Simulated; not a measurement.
# Ti₃Al: energy over the lattice constants a and c

Aim: map the energy of Ti₃Al (P6_3/mmc, No. 194; 8 atoms in the cell) over two coordinates, and find its wells, ridges and stiffness.

The COD entry's cell or inner coordinates are ideal or old and differ from later refinements, so a difference from it is no clean test against experiment.

Computed with an electronic-structure code (DFT PBEsol, scalar-relativistic, plane waves, PAW, unless a step's input says otherwise).

15 further runs of the same task are left out: 15 set aside as unsound or not needed.

### Step 1. The starting structure

Symmetry: P6_3/mmc, No. 194, hexagonal system. Conventional cell: a = 5.764 Å, b = 5.764 Å, c = 4.664 Å, α = 90.00°, β = 90.00°, γ = 120.00°. Around Ti (site symmetry mm2) lie 4 Al at 2.86 to 2.88 Å and 8 Ti at 2.86 to 2.88 Å. Al (site symmetry -6m2) is surrounded by 12 Ti at 2.86 to 2.88 Å.

As a file:

```cif
data_structure
_symmetry_space_group_name_H-M 'P 1'
_symmetry_Int_Tables_number 1
_cell_length_a 5.7640
_cell_length_b 5.7640
_cell_length_c 4.6640
_cell_angle_alpha 90.000
_cell_angle_beta 90.000
_cell_angle_gamma 120.000
_cell_volume 134.20
loop_
_atom_site_label
_atom_site_type_symbol
_atom_site_fract_x
_atom_site_fract_y
_atom_site_fract_z
_atom_site_occupancy
Ti1 Ti 0.83330 0.16670 0.25000 1
Ti2 Ti 0.66660 0.83330 0.75000 1
Ti3 Ti 0.83330 0.66660 0.25000 1
Ti4 Ti 0.16670 0.83330 0.75000 1
Ti5 Ti 0.33340 0.16670 0.25000 1
Ti6 Ti 0.16670 0.33340 0.75000 1
Al1 Al 0.33333 0.66667 0.25000 1
Al2 Al 0.66667 0.33333 0.75000 1
```

The structure comes from the Crystallography Open Database.

### Step 2. Quick check of gap, pressure and forces

Contents of input.yaml:

```yaml
crystal:
  lattice:
    - [5.7639998149, 0.0, 0.0]
    - [-2.8819999075, 4.9917702671, 0.0]
    - [0.0, 0.0, 4.664]
  atoms:
    - { symbol: Ti, position: [0.8333, 0.1667, 0.25] }
    - { symbol: Ti, position: [0.6666, 0.8333, 0.75] }
    - { symbol: Ti, position: [0.8333, 0.6666, 0.25] }
    - { symbol: Ti, position: [0.1667, 0.8333, 0.75] }
    - { symbol: Ti, position: [0.3334, 0.1667, 0.25] }
    - { symbol: Ti, position: [0.1667, 0.3334, 0.75] }
    - { symbol: Al, position: [0.3333333333, 0.6666666667, 0.25] }
    - { symbol: Al, position: [0.6666666667, 0.3333333333, 0.75] }
basis:
  ecutwfc: 520.0
kpoints:
  mp_grid: { grid: [6, 6, 4] }
hamiltonian:
  xc: pbesol
  pseudopotentials: { kind: paw, paw: { folder: soft_1 } }
scf:
  occupations: { method: gaussian, width: 0.1 }
output:
  forces: true
  stress: true
  eigenvalues: true
```

Launch:

```bash
$ dft run input.yaml --threads 4 --pin off --max-ram 8192MiB --backend cpu --events-out ev --progress --plain --runs-dir out
```

Output (excerpt; [...] marks lines left out):

```text
Warning: <dir> the record states the generating functional pbe (its physics header spells it `PBE`), which answers neither for hamiltonian.xc's functional nor for the pbesol family's — results may be inconsistent (PPs are generated against a specific XC)
[...]
Warning: RAYON_NUM_THREADS=4 ignored (pool sized by the plan → 4); use --threads N
[...]
Pseudopotentials: kind: paw
Pseudopotential: Ti, paw, valence charge 12, recommended cutoff 420 eV (normal), <dir>
Pseudopotential: Al, paw, valence charge 3, recommended cutoff 420 eV (normal), <dir>
Functional definition: PBEsol
[...]
Crystal: 8 atoms, lattice volume = 134.195 Å³
Basis set: ecut = 520 eV, 3641 PW (Γ), exchange–correlation on 90×90×72 points (8 copies of the dense FFT grid, shifted against one another)
[...]
SCF converged after 8 iterations
Free energy (F): -15894.701113 eV
[...]
E sigma→0 (E₀):  -15894.682030 eV
Entropy (-TS):   -0.038166 eV (-4.771 meV/atom)
Fermi energy:    11.840187 eV
[...]
--- Forces (eV/Å), atoms counted from 1 ---
  atom   1  Ti    -0.25212899     0.14556674     0.00000000
  atom   2  Ti    -0.25212899    -0.14556674     0.00000000
  atom   3  Ti     0.00000000    -0.29113348     0.00000000
  atom   4  Ti     0.25212899    -0.14556674     0.00000000
  atom   5  Ti     0.25212899     0.14556674     0.00000000
  atom   6  Ti    -0.00000000     0.29113348     0.00000000
  atom   7  Al    -0.00000000     0.00000000     0.00000000
  atom   8  Al     0.00000000     0.00000000     0.00000000
[...]
--- Stress (GPa, compression-positive) ---
       -4.156931      -0.000000      -0.000000
        0.000000      -4.156931       0.000000
       -0.000000       0.000000      -4.516674
  P = ⅓ Tr σ = -4.2768 GPa (-42.768 kbar)
--- Band table (eV; the first three rows and the last of 21) ---
[...]
```

It took 3.4 s on 4 threads of Arm Neoverse V1, shared host; peak memory 0.61 GiB.

The probe gives pressure -4.3 GPa, largest force 0.29 eV/Å, gap on this mesh none (metal). The gap decides the next run's mesh: 9×9×8 points.

(Continued in part 2 of 4.)
